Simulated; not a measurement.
# W: biaxial against axial strain, part 2 of 2

Aim: for W, strain the cell in the xy plane and along z independently.

DFT PBEsol, scalar-relativistic, plane waves, PAW. Earlier steps stand in the parts before.

**17. Point p = 0.000, q = -0.040**

The COD cell was measured well above room temperature, so it is larger than a cold one.

input.yaml reads:

```yaml
crystal:
  lattice:
    - [-1.5973, 1.5973, 1.533408]
    - [1.5973, -1.5973, 1.533408]
    - [1.5973, 1.5973, -1.533408]
  atoms:
    - { symbol: W, position: [0.0, 0.0, 0.0] }
basis:
  ecutwfc: 420
kpoints:
  mp_grid: { grid: [20, 20, 20] }
hamiltonian:
  xc: pbesol
scf:
  occupations: { method: gaussian, width: 0.15 }
output:
  forces: true
  stress: true
  eigenvalues: true
```

Launch:

```bash
> dft run input.yaml --threads 1 --pin off --max-ram 2560MiB --backend cpu --events-out ev --progress --plain --runs-dir out
```

The log of the run, shortened:

```text
[...]
SCF converged after 6 iterations
Free energy (F): -10256.551677 eV
[...]
E sigma→0 (E₀):  -10256.549344 eV
Entropy (-TS):   -0.004666 eV (-4.666 meV/atom)
Fermi energy:    22.809828 eV
[...]
--- Forces (eV/Å), atoms counted from 1 ---
  atom   1  W      0.00000000     0.00000000     0.00000000
[...]
--- Stress (GPa, compression-positive) ---
       -3.859251       0.000000      -0.000000
        0.000000      -3.859251      -0.000000
        0.000000       0.000000      11.112690
  P = ⅓ Tr σ = 1.1314 GPa (11.314 kbar)
--- Band table (eV; the first three rows and the last of 641) ---
  k-point 0: bands = ["-51.2872", "-14.8653", "-14.8653", "-14.8418", "13.0666", "21.1539", "21.7186", "21.7186", "24.6314", "25.3957", "37.0835"]
[...]
```

Wall time 5.6 s (1 thread of AMD EPYC 7R43 (Zen 3), shared host); peak memory 0.44 GiB.

**18. Point p = 0.000, q = 0.040**

Changes to input.yaml since step 17:

```diff
@@ -2,5 +2,5 @@
   lattice:
-    - [-1.5973, 1.5973, 1.533408]
-    - [1.5973, -1.5973, 1.533408]
-    - [1.5973, 1.5973, -1.533408]
+    - [-1.5973, 1.5973, 1.661192]
+    - [1.5973, -1.5973, 1.661192]
+    - [1.5973, 1.5973, -1.661192]
   atoms:
```

Launch:

```bash
> dft run input.yaml --threads 1 --pin off --max-ram 2560MiB --backend cpu --events-out ev --progress --plain --runs-dir out
```

The log of the run, shortened:

```text
[...]
SCF converged after 6 iterations
Free energy (F): -10256.466080 eV
[...]
E sigma→0 (E₀):  -10256.463671 eV
Entropy (-TS):   -0.004816 eV (-4.816 meV/atom)
Fermi energy:    20.799794 eV
[...]
--- Forces (eV/Å), atoms counted from 1 ---
  atom   1  W     -0.00000000    -0.00000000     0.00000000
[...]
--- Stress (GPa, compression-positive) ---
      -17.442530       0.000000      -0.000000
        0.000000     -17.442530       0.000000
        0.000000       0.000000     -28.440560
  P = ⅓ Tr σ = -21.1085 GPa (-211.085 kbar)
--- Band table (eV; the first three rows and the last of 641) ---
  k-point 0: bands = ["-53.3908", "-17.0803", "-17.0657", "-17.0657", "11.5178", "19.5094", "19.5094", "19.9721", "22.5256", "23.1372", "34.6967"]
[...]
```

Run time: 5.7 s. Hardware: 1 thread of AMD EPYC 7R43 (Zen 3), shared host; peak memory 0.46 GiB.

**19. Point p = 0.040, q = -0.080**

input.yaml reads:

```yaml
crystal:
  lattice:
    - [-1.661192, 1.661192, 1.469516]
    - [1.661192, -1.661192, 1.469516]
    - [1.661192, 1.661192, -1.469516]
  atoms:
    - { symbol: W, position: [0.0, 0.0, 0.0] }
basis:
  ecutwfc: 420
kpoints:
  mp_grid: { grid: [20, 20, 20] }
hamiltonian:
  xc: pbesol
scf:
  occupations: { method: gaussian, width: 0.15 }
output:
  forces: true
  stress: true
  eigenvalues: true
  write_density: true
  write_potential: true
  elf: true
  volumetric_format: npy
```

Launch:

```bash
> dft run input.yaml --threads 1 --pin off --max-ram 2560MiB --backend cpu --events-out ev --progress --plain --runs-dir out
```

The log of the run, shortened:

```text
[...]
SCF converged after 6 iterations
Free energy (F): -10256.394236 eV
[...]
E sigma→0 (E₀):  -10256.390832 eV
Entropy (-TS):   -0.006808 eV (-6.808 meV/atom)
Fermi energy:    21.852944 eV
[...]
--- Forces (eV/Å), atoms counted from 1 ---
  atom   1  W     -0.00000000     0.00000000     0.00000000
[...]
--- Stress (GPa, compression-positive) ---
      -19.767034       0.000000       0.000000
        0.000000     -19.767034       0.000000
        0.000000      -0.000000      16.590673
  P = ⅓ Tr σ = -7.6478 GPa (-76.478 kbar)
--- Band table (eV; the first three rows and the last of 641) ---
  k-point 0: bands = ["-52.2239", "-15.8810", "-15.8810", "-15.7817", "12.3563", "19.6910", "21.3937", "21.3937", "22.7640", "24.9917", "35.6934"]
[...]
```

Wall time 7.5 s (1 thread of AMD EPYC 7R43 (Zen 3), shared host); peak memory 0.45 GiB.

The maps below are laid out on this run's own conventional cell (a, b, c = 3.322, 3.322, 2.939 Å).

Density in a lattice plane of the grid's cell (edges 3.32 and 2.94 Å, at 0.000 of the third edge), which holds W.

Values in e/Å³, 10 rows by 12 columns:
```
4.90 4.94 3.30 1.07 0.39 0.26 0.24 0.26 0.39 1.07 3.30 4.94
3.73 3.11 1.72 0.62 0.34 0.26 0.24 0.26 0.34 0.62 1.72 3.11
1.18 0.97 0.62 0.38 0.30 0.25 0.24 0.25 0.30 0.38 0.62 0.97
0.41 0.39 0.35 0.31 0.27 0.25 0.24 0.25 0.27 0.31 0.35 0.39
0.31 0.31 0.30 0.29 0.26 0.24 0.23 0.24 0.26 0.29 0.30 0.31
0.41 0.39 0.35 0.31 0.27 0.25 0.24 0.25 0.27 0.31 0.35 0.39
1.18 0.97 0.62 0.38 0.30 0.25 0.24 0.25 0.30 0.38 0.62 0.97
3.73 3.11 1.72 0.62 0.34 0.26 0.24 0.26 0.34 0.62 1.72 3.11
4.90 4.94 3.30 1.07 0.39 0.26 0.24 0.26 0.39 1.07 3.30 4.94
3.56 4.84 3.97 1.34 0.42 0.26 0.23 0.26 0.42 1.34 3.97 4.84
```
Columns run along the first of these edges and rows up along the second, over one cell in 12 and 10 even steps from the bottom left corner. Atoms in the plane (fractional): W at (0.00, 0.00).

ELF in the same plane.

Values, 10 rows by 12 columns:
```
0.34 0.55 0.65 0.33 0.17 0.30 0.42 0.30 0.17 0.33 0.65 0.55
0.66 0.65 0.49 0.24 0.25 0.38 0.46 0.38 0.25 0.24 0.49 0.65
0.35 0.31 0.25 0.27 0.37 0.44 0.46 0.44 0.37 0.27 0.25 0.31
0.21 0.24 0.33 0.43 0.47 0.45 0.42 0.45 0.47 0.43 0.33 0.24
0.34 0.38 0.46 0.52 0.50 0.44 0.40 0.44 0.50 0.52 0.46 0.38
0.21 0.24 0.33 0.43 0.47 0.45 0.42 0.45 0.47 0.43 0.33 0.24
0.35 0.31 0.25 0.27 0.37 0.44 0.46 0.44 0.37 0.27 0.25 0.31
0.66 0.65 0.49 0.24 0.25 0.38 0.46 0.38 0.25 0.24 0.49 0.65
0.34 0.55 0.65 0.33 0.17 0.30 0.42 0.30 0.17 0.33 0.65 0.55
0.00 0.30 0.64 0.38 0.14 0.26 0.40 0.26 0.14 0.38 0.64 0.30
```
Columns run along the first of these edges and rows up along the second, over one cell in 12 and 10 even steps from the bottom left corner. Atoms in the plane (fractional): W at (0.00, 0.00).

Both are smooth fields of the valence electrons: close to the nuclei they are not physical.

Outside the cores ELF peaks at 0.52 between the atoms, 1.7 Å from W.

**20. p = 0.040, q = 0.000**

input.yaml reads:

```yaml
crystal:
  lattice:
    - [-1.661192, 1.661192, 1.5973]
    - [1.661192, -1.661192, 1.5973]
    - [1.661192, 1.661192, -1.5973]
  atoms:
    - { symbol: W, position: [0.0, 0.0, 0.0] }
basis:
  ecutwfc: 420
kpoints:
  mp_grid: { grid: [20, 20, 20] }
hamiltonian:
  xc: pbesol
scf:
  occupations: { method: gaussian, width: 0.15 }
output:
  forces: true
  stress: true
  eigenvalues: true
```

Launch:

```bash
> dft run input.yaml --threads 1 --pin off --max-ram 2560MiB --backend cpu --events-out ev --progress --plain --runs-dir out
```

The log of the run, shortened:

```text
Warning: RAYON_NUM_THREADS=1 ignored (pool sized by the plan → 1); use --threads N
[...]
[... 3 set-up lines as earlier in the session ...]
[...]
Crystal: 1 atoms, lattice volume = 17.631 Å³
Basis set: ecut = 420 eV, 353 PW (Γ), exchange–correlation on 40×40×40 points (8 copies of the dense FFT grid, shifted against one another)
[...]
Fermi energy:    19.867550 eV
[...]
--- Forces (eV/Å), atoms counted from 1 ---
  atom   1  W     -0.00000000     0.00000000    -0.00000000
[...]
--- Stress (GPa, compression-positive) ---
      -32.797137       0.000000      -0.000000
        0.000000     -32.797137       0.000000
        0.000000      -0.000000     -22.369341
  P = ⅓ Tr σ = -29.3212 GPa (-293.212 kbar)
--- Band table (eV; the first three rows and the last of 641) ---
  k-point 0: bands = ["-54.3776", "-18.1069", "-18.1069", "-18.0859", "10.8121", "18.4820", "18.9469", "18.9469", "21.5077", "22.1165", "33.8983"]
[...]
```

It took 5.6 s on 1 thread of AMD EPYC 7R43 (Zen 3), shared host; peak memory 0.45 GiB.

**21. p = 0.040, q = 0.080**

Changes to input.yaml since step 20:

```diff
@@ -2,5 +2,5 @@
   lattice:
-    - [-1.661192, 1.661192, 1.5973]
-    - [1.661192, -1.661192, 1.5973]
-    - [1.661192, 1.661192, -1.5973]
+    - [-1.661192, 1.661192, 1.725084]
+    - [1.661192, -1.661192, 1.725084]
+    - [1.661192, 1.661192, -1.725084]
   atoms:
```

Launch:

```bash
> dft run input.yaml --threads 1 --pin off --max-ram 2560MiB --backend cpu --events-out ev --progress --plain --runs-dir out
```

The log of the run, shortened:

```text
[...]
SCF converged after 6 iterations
Free energy (F): -10256.044212 eV
[...]
E sigma→0 (E₀):  -10256.041698 eV
Entropy (-TS):   -0.005027 eV (-5.027 meV/atom)
Fermi energy:    18.125572 eV
[...]
--- Forces (eV/Å), atoms counted from 1 ---
  atom   1  W     -0.00000000    -0.00000000     0.00000000
[...]
--- Stress (GPa, compression-positive) ---
      -38.760788      -0.000000       0.000000
       -0.000000     -38.760788      -0.000000
        0.000000      -0.000000     -46.483469
  P = ⅓ Tr σ = -41.3350 GPa (-413.350 kbar)
--- Band table (eV; the first three rows and the last of 641) ---
  k-point 0: bands = ["-56.2286", "-20.0274", "-20.0137", "-20.0137", "9.5195", "17.0313", "17.0313", "17.4130", "19.6587", "20.1473", "31.7888"]
[...]
```

It took 8 s on 1 thread of AMD EPYC 7R43 (Zen 3), shared host; peak memory 0.47 GiB.

**22. p = 0.080, q = -0.040**

Changes to input.yaml since step 21:

```diff
@@ -2,5 +2,5 @@
   lattice:
-    - [-1.661192, 1.661192, 1.725084]
-    - [1.661192, -1.661192, 1.725084]
-    - [1.661192, 1.661192, -1.725084]
+    - [-1.725084, 1.725084, 1.533408]
+    - [1.725084, -1.725084, 1.533408]
+    - [1.725084, 1.725084, -1.533408]
   atoms:
```

Launch:

```bash
> dft run input.yaml --threads 1 --pin off --max-ram 2560MiB --backend cpu --events-out ev --progress --plain --runs-dir out
```

The log of the run, shortened:

```text
[...]
SCF converged after 6 iterations
Free energy (F): -10256.124649 eV
[...]
E sigma→0 (E₀):  -10256.121315 eV
Entropy (-TS):   -0.006669 eV (-6.669 meV/atom)
Fermi energy:    19.030685 eV
[...]
--- Forces (eV/Å), atoms counted from 1 ---
  atom   1  W      0.00000000     0.00000000     0.00000000
[...]
--- Stress (GPa, compression-positive) ---
      -42.251153       0.000000      -0.000000
        0.000000     -42.251153      -0.000000
       -0.000000      -0.000000     -16.443383
  P = ⅓ Tr σ = -33.6486 GPa (-336.486 kbar)
--- Band table (eV; the first three rows and the last of 641) ---
  k-point 0: bands = ["-55.2096", "-18.9938", "-18.9938", "-18.9093", "10.2160", "17.2257", "18.6272", "18.6272", "19.9268", "21.7037", "32.6387"]
[...]
```

It took 7.8 s on 1 thread of AMD EPYC 7R43 (Zen 3), shared host; peak memory 0.45 GiB.

**23. p = 0.080, q = 0.040**

Changes to input.yaml since step 22:

```diff
@@ -2,5 +2,5 @@
   lattice:
-    - [-1.725084, 1.725084, 1.533408]
-    - [1.725084, -1.725084, 1.533408]
-    - [1.725084, 1.725084, -1.533408]
+    - [-1.725084, 1.725084, 1.661192]
+    - [1.725084, -1.725084, 1.661192]
+    - [1.725084, 1.725084, -1.661192]
   atoms:
```

Launch:

```bash
> dft run input.yaml --threads 1 --pin off --max-ram 2560MiB --backend cpu --events-out ev --progress --plain --runs-dir out
```

The log of the run, shortened:

```text
[...]
SCF converged after 6 iterations
Free energy (F): -10255.844910 eV
[...]
E sigma→0 (E₀):  -10255.842365 eV
Entropy (-TS):   -0.005090 eV (-5.090 meV/atom)
Fermi energy:    17.316999 eV
[...]
--- Forces (eV/Å), atoms counted from 1 ---
  atom   1  W      0.00000000     0.00000000     0.00000000
[...]
--- Stress (GPa, compression-positive) ---
      -47.940097       0.000000      -0.000000
        0.000000     -47.940097       0.000000
        0.000000      -0.000000     -40.596638
  P = ⅓ Tr σ = -45.4923 GPa (-454.923 kbar)
--- Band table (eV; the first three rows and the last of 641) ---
  k-point 0: bands = ["-57.0931", "-20.9158", "-20.9158", "-20.8967", "8.9274", "16.1398", "16.5236", "16.5236", "18.7684", "19.2543", "31.0794"]
[...]
```

It took 6.5 s on 1 thread of AMD EPYC 7R43 (Zen 3), shared host; peak memory 0.44 GiB.

**24. At p = -0.040, q = -0.040**

Changes to input.yaml since step 23:

```diff
@@ -2,5 +2,5 @@
   lattice:
-    - [-1.725084, 1.725084, 1.661192]
-    - [1.725084, -1.725084, 1.661192]
-    - [1.725084, 1.725084, -1.661192]
+    - [-1.533408, 1.533408, 1.533408]
+    - [1.533408, -1.533408, 1.533408]
+    - [1.533408, 1.533408, -1.533408]
   atoms:
```

Launch:

```bash
> dft run input.yaml --threads 1 --pin off --max-ram 2560MiB --backend cpu --events-out ev --progress --plain --runs-dir out
```

The log of the run, shortened:

```text
[...]
SCF converged after 6 iterations
Free energy (F): -10256.452156 eV
[...]
E sigma→0 (E₀):  -10256.449982 eV
Entropy (-TS):   -0.004348 eV (-4.348 meV/atom)
Fermi energy:    25.042669 eV
[...]
--- Forces (eV/Å), atoms counted from 1 ---
  atom   1  W      0.00000000    -0.00000000     0.00000000
[...]
--- Stress (GPa, compression-positive) ---
       32.437986      -0.000000       0.000000
       -0.000000      32.437986       0.000000
       -0.000000       0.000000      32.437986
  P = ⅓ Tr σ = 32.4380 GPa (324.380 kbar)
--- Band table (eV; the first three rows and the last of 256) ---
  k-point 0: bands = ["-49.0230", "-12.4419", "-12.4419", "-12.4419", "14.8115", "23.5364", "23.5364", "23.5364", "27.4038", "27.4038", "39.6929"]
[...]
```

Run time: 2.4 s. Hardware: 1 thread of AMD EPYC 7R43 (Zen 3), shared host; peak memory 0.34 GiB.

**25. p = -0.040, q = 0.040**

Changes to input.yaml since step 24:

```diff
@@ -2,5 +2,5 @@
   lattice:
-    - [-1.533408, 1.533408, 1.533408]
-    - [1.533408, -1.533408, 1.533408]
-    - [1.533408, 1.533408, -1.533408]
+    - [-1.533408, 1.533408, 1.661192]
+    - [1.533408, -1.533408, 1.661192]
+    - [1.533408, 1.533408, -1.661192]
   atoms:
```

Launch:

```bash
> dft run input.yaml --threads 1 --pin off --max-ram 2560MiB --backend cpu --events-out ev --progress --plain --runs-dir out
```

The log of the run, shortened:

```text
Warning: RAYON_NUM_THREADS=1 ignored (pool sized by the plan → 1); use --threads N
[...]
[... 3 set-up lines as earlier in the session ...]
[...]
Crystal: 1 atoms, lattice volume = 15.624 Å³
Basis set: ecut = 420 eV, 321 PW (Γ), exchange–correlation on 40×40×40 points (8 copies of the dense FFT grid, shifted against one another)
[...]
Fermi energy:    22.842631 eV
[...]
--- Forces (eV/Å), atoms counted from 1 ---
  atom   1  W      0.00000000     0.00000000    -0.00000000
[...]
--- Stress (GPa, compression-positive) ---
       10.234365       0.000000      -0.000000
        0.000000      10.234365      -0.000000
       -0.000000       0.000000     -13.784102
  P = ⅓ Tr σ = 2.2282 GPa (22.282 kbar)
--- Band table (eV; the first three rows and the last of 641) ---
  k-point 0: bands = ["-51.2341", "-14.8150", "-14.7977", "-14.7977", "13.0990", "21.2863", "21.2863", "22.3010", "24.3175", "25.6816", "36.4682"]
[...]
```

Wall time 7.7 s (1 thread of AMD EPYC 7R43 (Zen 3), shared host); peak memory 0.44 GiB.

**26. At p = 0.040, q = -0.040**

Changes to input.yaml since step 25:

```diff
@@ -2,5 +2,5 @@
   lattice:
-    - [-1.533408, 1.533408, 1.661192]
-    - [1.533408, -1.533408, 1.661192]
-    - [1.533408, 1.533408, -1.661192]
+    - [-1.661192, 1.661192, 1.533408]
+    - [1.661192, -1.661192, 1.533408]
+    - [1.661192, 1.661192, -1.533408]
   atoms:
```

Launch:

```bash
> dft run input.yaml --threads 1 --pin off --max-ram 2560MiB --backend cpu --events-out ev --progress --plain --runs-dir out
```

The log of the run, shortened:

```text
[...]
SCF converged after 6 iterations
Free energy (F): -10256.419246 eV
[...]
E sigma→0 (E₀):  -10256.416636 eV
Entropy (-TS):   -0.005220 eV (-5.220 meV/atom)
Fermi energy:    20.823888 eV
[...]
--- Forces (eV/Å), atoms counted from 1 ---
  atom   1  W     -0.00000000     0.00000000     0.00000000
[...]
--- Stress (GPa, compression-positive) ---
      -27.463500      -0.000000       0.000000
       -0.000000     -27.463500       0.000000
       -0.000000      -0.000000      -4.788262
  P = ⅓ Tr σ = -19.9051 GPa (-199.051 kbar)
--- Band table (eV; the first three rows and the last of 641) ---
  k-point 0: bands = ["-53.3455", "-17.0404", "-17.0404", "-16.9902", "11.5479", "19.0654", "20.0909", "20.0909", "22.1472", "23.4970", "34.7496"]
[...]
```

Run time: 5.3 s. Hardware: 1 thread of AMD EPYC 7R43 (Zen 3), shared host; peak memory 0.45 GiB.

**27. p = 0.040, q = 0.040**

Changes to input.yaml since step 26:

```diff
@@ -2,5 +2,5 @@
   lattice:
-    - [-1.661192, 1.661192, 1.533408]
-    - [1.661192, -1.661192, 1.533408]
-    - [1.661192, 1.661192, -1.533408]
+    - [-1.661192, 1.661192, 1.661192]
+    - [1.661192, -1.661192, 1.661192]
+    - [1.661192, 1.661192, -1.661192]
   atoms:
```

Launch:

```bash
> dft run input.yaml --threads 1 --pin off --max-ram 2560MiB --backend cpu --events-out ev --progress --plain --runs-dir out
```

The log of the run, shortened:

```text
Warning: RAYON_NUM_THREADS=1 ignored (pool sized by the plan → 1); use --threads N
[...]
[... 3 set-up lines as earlier in the session ...]
[...]
Crystal: 1 atoms, lattice volume = 18.337 Å³
Basis set: ecut = 420 eV, 369 PW (Γ), exchange–correlation on 40×40×40 points (8 copies of the dense FFT grid, shifted against one another)
[...]
Fermi energy:    18.977345 eV
[...]
--- Forces (eV/Å), atoms counted from 1 ---
  atom   1  W     -0.00000000     0.00000000     0.00000000
[...]
--- Stress (GPa, compression-positive) ---
      -36.282991      -0.000000       0.000000
        0.000000     -36.282991      -0.000000
       -0.000000       0.000000     -36.282991
  P = ⅓ Tr σ = -36.2830 GPa (-362.830 kbar)
--- Band table (eV; the first three rows and the last of 256) ---
  k-point 0: bands = ["-55.3369", "-19.0957", "-19.0957", "-19.0957", "10.1387", "17.9329", "17.9329", "17.9329", "20.8398", "20.8398", "33.1228"]
[...]
```

Run time: 3.5 s. Hardware: 1 thread of AMD EPYC 7R43 (Zen 3), shared host; peak memory 0.36 GiB.

**28. Results of the scan**

Energy above the undisturbed cell in meV/atom; points alike by symmetry are filled in, and a dash was not computed:

```
 p \ q  -0.080  -0.040  0.000  0.040  0.080
-0.080   801.5   512.9  349.7  275.8  262.6
-0.040   280.6    97.1   28.1   45.6  123.8
 0.000    96.8    -2.4    0.0   83.2  224.2
 0.040   155.0   130.0  191.0  321.5  505.0
 0.080   379.6   424.6  535.8  704.3  917.6
```

Pressure in GPa:

| p \ q | -0.080 | -0.040 | 0.000 | 0.040 | 0.080 |
| --- | --- | --- | --- | --- | --- |
| -0.080 | 105.2 | 77.5 | 55.4 | 37.2 | 22.0 |
| -0.040 | 53.3 | 32.4 | 15.6 | 2.2 | -8.3 |
| 0.000 | 17.2 | 1.1 | -11.5 | -21.1 | -28.5 |
| 0.040 | -7.6 | -19.9 | -29.3 | -36.3 | -41.3 |
| 0.080 | -24.4 | -33.6 | -40.6 | -45.5 | -48.8 |

**29. What came out**

What follows sums up all 2 parts.

| quantity | value |
| --- | --- |
| highest point | 917.6 meV/atom at (p, q) = (0.080, 0.080) |
| lowest point away from the origin | -2.4 meV/atom at (0.000, -0.040) |

In words: Of the points run, the lowest is (0.000, -0.040), 2.4 meV/atom below the undisturbed cell, which was taken as given and not relaxed at this level. At |p| = |q| = 0.080, points where p and q have the same sign cost 859.5 meV/atom on average, those of opposite sign 321.1: stretching in the plane is cheaper with a contraction along z. Spin-orbit coupling is left out for W.
